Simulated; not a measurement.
# (LiOH)3 ring (Li₃H₃O₃): single points with varied inputs

Aim: run (LiOH)3 ring (Li₃H₃O₃) under a spread of inputs, and see what each costs and gives.

Computed with an electronic-structure code, Gaussian basis. Level: the settings change from run to run.

**1. The molecule**

An earlier PBE0-D4/def2-SVP relaxation fixed the geometry.

9 atoms, charge 0, spin multiplicity 1.

Atoms are counted from 1 here; the program's logs count them from 0.

Bond lengths: Li1–O2 1.762 Å, Li1–O6 1.761 Å, O2–Li3 1.761 Å, O2–H7 0.958 Å, Li3–O4 1.761 Å, O4–Li5 1.761 Å, O4–H8 0.958 Å, Li5–O6 1.761 Å, O6–H9 0.958 Å. Angles: O2–Li1–O6 135.6°, Li1–O2–Li3 104.4°, Li1–O2–H7 127.8°, Li3–O2–H7 127.8°, O2–Li3–O4 135.6°, Li3–O4–Li5 104.4°, Li3–O4–H8 127.8°, Li5–O4–H8 127.8°, O4–Li5–O6 135.6°, Li1–O6–Li5 104.4°, Li1–O6–H9 127.8°, Li5–O6–H9 127.8°.

**2. BLYP/6-31G**

This run has atoms shaken by 0.03 Å, high accuracy.

The input, in.yaml:

```yaml
crystal:
  periodic: [false, false, false]
  atoms:
    - {symbol: Li, position_ang: [-0.291233, 0.661956, 1.427932]}
    - {symbol: O, position_ang: [-1.056642, 1.606246, 0.158227]}
    - {symbol: Li, position_ang: [-0.511913, 0.693593, -1.299280]}
    - {symbol: O, position_ang: [0.256828, -0.784062, -1.672290]}
    - {symbol: Li, position_ang: [0.799996, -1.340480, -0.084359]}
    - {symbol: O, position_ang: [0.650639, -0.826078, 1.542830]}
    - {symbol: H, position_ang: [-1.471437, 2.407404, 0.219616]}
    - {symbol: H, position_ang: [0.510868, -1.202334, -2.575952]}
    - {symbol: H, position_ang: [1.004080, -1.210309, 2.281384]}
basis:
  gaussian: {orbitals: 6-31G}
hamiltonian: {xc: {name: BLYP}}
accuracy: high
```

The run is started by

```sh
$ dft run in.yaml --threads 4 --pin off --events-out ev --progress --plain --max-ram 3916MiB
```

Log:

```text
Functional definition: BLYP
  name "BLYP"
  cite "Becke, Phys. Rev. A 38, 3098 (1988) doi:10.1103/PhysRevA.38.3098"
  cite "Lee, Yang & Parr, Phys. Rev. B 37, 785 (1988) doi:10.1103/PhysRevB.37.785"
  parameter beta = 0.0042
  parameter a = 0.04918
  parameter b = 0.132
  parameter c = 0.2533
  parameter d = 0.349
  exchange = b88_x(beta = beta)
  correlation = lyp_c(a = a, b = b, c = c, d = d)
1429 factors; integrals over basis functions are off by at most 3.3e-9 eV
mean field evaluation 1: about -6782.8662 eV, gradient 1.2e2 eV
mean field evaluation 2: about -6451.8978 eV, gradient 3.2e2 eV
mean field evaluation 4: about -6808.3447 eV, gradient 4.4e0 eV
mean field evaluation 8: about -6808.3702 eV, gradient 3.6e-1 eV
mean field evaluation 16: about -6808.3706 eV, gradient 6.6e-5 eV
mean field -6808.37055557 eV, -250.2030030379 hartree, gradient 5.0e-8 eV, S^2 0.000000; 0 other end points of the search recorded, 0 dependent functions left out
reference -6808.37061003 eV, -250.2030050393 hartree; 18, 18 occupied and 42, 42 virtual orbitals, 1429 factors
Total energy: -6808.37061003 eV, -250.2030050393 hartree
```

Wall time 1.8 s (4 threads of Arm Neoverse V1, shared host).

**3. wB97X/STO-3G**

Set apart from the defaults: coordinates scaled by 1.12, high accuracy.

The input, in.yaml:

```yaml
crystal:
  periodic: [false, false, false]
  atoms:
    - {symbol: Li, position_ang: [-0.287563, 0.754958, 1.608358]}
    - {symbol: O, position_ang: [-1.096901, 1.795969, 0.140868]}
    - {symbol: Li, position_ang: [-0.647744, 0.778168, -1.488256]}
    - {symbol: O, position_ang: [0.334454, -0.886065, -1.884577]}
    - {symbol: Li, position_ang: [0.935196, -1.532664, -0.120224]}
    - {symbol: O, position_ang: [0.758306, -0.912243, 1.744053]}
    - {symbol: H, position_ang: [-1.650565, 2.712424, 0.212231]}
    - {symbol: H, position_ang: [0.506727, -1.336452, -2.843230]}
    - {symbol: H, position_ang: [1.148090, -1.374106, 2.630778]}
basis:
  gaussian: {orbitals: STO-3G}
hamiltonian: {xc: {name: wB97X}}
accuracy: high
scf: {omitted_lower_state_checks: [starts]}
```

Launched as before.

Log, cut to the lines that bear on the results:

```text
Functional definition: wB97X
  name "wB97X"
  cite "Chai & Head-Gordon, J. Chem. Phys. 128, 084106 (2008) doi:10.1063/1.2834918"
  cite "Becke, J. Chem. Phys. 107, 8554 (1997) doi:10.1063/1.475007"
[...]
  # The coefficients of nought are those of the uniform gas.
[...]
      + exact_x_lr(omega)
[...]
      + integral(e_c_pw_opposite_spin*poly(b97_u_opposite, 1, cos1, cos2, cos3, cos4))
[...]
693 factors; integrals over basis functions are off by at most 2.7e-8 eV
358 factors; integrals over basis functions are off by at most 7.8e-9 eV
[...]
mean field -6714.62131491 eV, -246.7577819890 hartree, gradient 8.4e-8 eV, S^2 0.000000; 0 other end points of the search recorded, 0 dependent functions left out
reference -6714.62131078 eV, -246.7577818374 hartree; 18, 18 occupied and 15, 15 virtual orbitals, 693 factors
Total energy: -6714.62131078 eV, -246.7577818374 hartree
Checks for a lower state left out: starts
```

It took 6.5 s on 4 threads of Arm Neoverse V1, shared host.

**4. B3LYP/def2-SVP**

This run has atoms shaken by 0.15 Å, a point charge of 1.00 e beside it, relativity set to scalar.

The input, in.yaml:

```yaml
crystal:
  periodic: [false, false, false]
  atoms:
    - {symbol: Li, position_ang: [-0.323181, 0.699694, 1.162559]}
    - {symbol: O, position_ang: [-1.145692, 1.621527, 0.049293]}
    - {symbol: Li, position_ang: [-0.791932, 0.948772, -1.113756]}
    - {symbol: O, position_ang: [0.138140, -0.931229, -1.838581]}
    - {symbol: Li, position_ang: [0.971148, -1.197267, -0.084503]}
    - {symbol: O, position_ang: [0.638134, -0.568498, 1.449036]}
    - {symbol: H, position_ang: [-1.452052, 2.382903, 0.285442]}
    - {symbol: H, position_ang: [0.383026, -1.060245, -2.783886]}
    - {symbol: H, position_ang: [0.807219, -1.350058, 2.353871]}
basis:
  gaussian: {orbitals: def2-SVP, point_charges: [{charge: 1.00, position_ang: [4.104, -0.625, 0.758]}]}
hamiltonian: {xc: {name: B3LYP}, pseudopotentials: {relativity: scalar}}
output: {forces: true}
```

Same command.

Log, cut to the lines that bear on the results:

```text
Functional definition: B3LYP
  name "B3LYP"
  cite "Stephens, Devlin, Chabalowski & Frisch, J. Phys. Chem. 98, 11623 (1994) doi:10.1021/j100096a001"
  cite "Becke, Phys. Rev. A 38, 3098 (1988) doi:10.1103/PhysRevA.38.3098"
  cite "Lee, Yang & Parr, Phys. Rev. B 37, 785 (1988) doi:10.1103/PhysRevB.37.785"
  cite "Vosko, Wilk & Nusair, Can. J. Phys. 58, 1200 (1980) doi:10.1139/p80-159"
[...]
926 factors; integrals over basis functions are off by at most 1.2e-3 eV
[...]
mean field -6807.70183162 eV, -250.1784278861 hartree, gradient 4.6e-5 eV, S^2 0.000000; 0 other end points of the search recorded, 0 dependent functions left out
[...]
reference -6807.70221494 eV, -250.1784419727 hartree; 18, 18 occupied and 66, 66 virtual orbitals, 926 factors
Total energy: -6807.70221494 eV, -250.1784419727 hartree
Relativity: scalar
Atom 0 at    -0.323181     0.699694     1.162559 Å, force    -0.698847     0.675557     1.146440 eV/Å
Atom 1 at    -1.145692     1.621527     0.049293 Å, force     0.974143    -2.825237     2.890255 eV/Å
Atom 2 at    -0.791932     0.948772    -1.113756 Å, force     2.011859    -4.847259    -7.357546 eV/Å
Atom 3 at     0.138140    -0.931229    -1.838581 Å, force     0.813537     0.805710     1.002432 eV/Å
Atom 4 at     0.971148    -1.197267    -0.084503 Å, force    -1.009814    -0.457417    -2.230756 eV/Å
Atom 5 at     0.638134    -0.568498     1.449036 Å, force     2.751677    -4.929397     5.129226 eV/Å
Atom 6 at    -1.452052     2.382903     0.285442 Å, force    -3.245285     7.483059     2.641113 eV/Å
Atom 7 at     0.383026    -1.060245    -2.783886 Å, force    -0.272577     0.153705     1.014592 eV/Å
Atom 8 at     0.807219    -1.350058     2.353871 Å, force    -1.115299     3.842497    -4.264803 eV/Å
Dipole moment:    -0.225723     0.320997     0.263835 e Å
```

It took 1.1 s on 4 threads of Arm Neoverse V1, shared host.

Largest force 9.038 eV/Å, dipole 2.27 D.

**5. PBEsol/6-31G**

Options: D4 dispersion.

The input, in.yaml:

```yaml
crystal:
  periodic: [false, false, false]
  atoms:
    - {symbol: Li, position_ang: [-0.256752, 0.674069, 1.436034]}
    - {symbol: O, position_ang: [-0.979376, 1.603544, 0.125775]}
    - {symbol: Li, position_ang: [-0.578343, 0.694793, -1.328800]}
    - {symbol: O, position_ang: [0.298620, -0.791130, -1.682658]}
    - {symbol: Li, position_ang: [0.834996, -1.368450, -0.107343]}
    - {symbol: O, position_ang: [0.677059, -0.814502, 1.557190]}
    - {symbol: H, position_ang: [-1.473719, 2.421807, 0.189492]}
    - {symbol: H, position_ang: [0.452435, -1.193261, -2.538598]}
    - {symbol: H, position_ang: [1.025081, -1.226881, 2.348909]}
basis:
  gaussian: {orbitals: 6-31G}
hamiltonian: {xc: {name: PBEsol}, dispersion: d4}
scf: {omitted_lower_state_checks: [starts]}
output: {forces: true}
```

The command is unchanged.

Log, cut to the lines that bear on the results:

```text
Functional definition: PBEsol
  name "PBEsol"
  cite "Perdew et al., Phys. Rev. Lett. 100, 136406 (2008) doi:10.1103/PhysRevLett.100.136406"
  cite "Perdew, Burke & Ernzerhof, Phys. Rev. Lett. 77, 3865 (1996) doi:10.1103/PhysRevLett.77.3865"
  parent pbesol
[...]
762 factors; their error is unknown
[...]
mean field -6775.38335548 eV, -248.9907457940 hartree, gradient 8.7e-6 eV, S^2 0.000000; 0 other end points of the search recorded, 0 dependent functions left out
[...]
reference -6775.38343098 eV, -248.9907485686 hartree; 18, 18 occupied and 42, 42 virtual orbitals, 762 factors
Total energy: -6775.41580162 eV, -248.9919381678 hartree
Atom 0 at    -0.256752     0.674069     1.436034 Å, force     0.003944    -0.019794    -0.039072 eV/Å
Atom 1 at    -0.979376     1.603544     0.125775 Å, force     0.430496    -0.703710    -0.054569 eV/Å
Atom 2 at    -0.578343     0.694793    -1.328800 Å, force     0.012774    -0.020549     0.035973 eV/Å
Atom 3 at     0.298620    -0.791130    -1.682658 Å, force    -0.128592     0.348186     0.737671 eV/Å
Atom 4 at     0.834996    -1.368450    -0.107343 Å, force    -0.025208     0.035206     0.003410 eV/Å
Atom 5 at     0.677059    -0.814502     1.557190 Å, force    -0.296608     0.358001    -0.683124 eV/Å
Atom 6 at    -1.473719     2.421807     0.189492 Å, force    -0.540027     0.890197     0.069505 eV/Å
Atom 7 at     0.452435    -1.193261    -2.538598 Å, force     0.165866    -0.437808    -0.932004 eV/Å
Atom 8 at     1.025081    -1.226881     2.348909 Å, force     0.377356    -0.449729     0.862210 eV/Å
Dipole moment:     0.005205     0.003062    -0.000453 e Å
Checks for a lower state left out: starts
```

Wall time 0.7 s (4 threads of Arm Neoverse V1, shared host).

Largest force 1.044 eV/Å, dipole 0.03 D.

**6. The runs in one table**

```tsv
level	charge	multiplicity	geometry	functions	energy (eV)	time
BLYP/6-31G	0	1	shaken	60	-6808.371	1.8 s
wB97X/STO-3G	0	1	scaled	33	-6714.621	6.5 s
B3LYP/def2-SVP	0	1	shaken, point charge	84	-6807.702	1.1 s
PBEsol/6-31G	0	1	relaxed	60	-6775.416	0.7 s
```

**7. Outcome**

| quantity | value |
| --- | --- |
| runs | 4 |
| quickest | PBEsol/6-31G, 0.7 s |
| slowest | wB97X/STO-3G, 6.5 s |

The runs differ in state or geometry as well as level, so their energies can't be set against each other. wB97X/STO-3G took 9 times as long as PBEsol/6-31G. The jobs differ in tasks and options as well as level. At the PBE0-D4/def2-SVP geometry and in the same state, runs without warnings or point charges leave forces up to 1.04 eV/Å (PBEsol/6-31G).
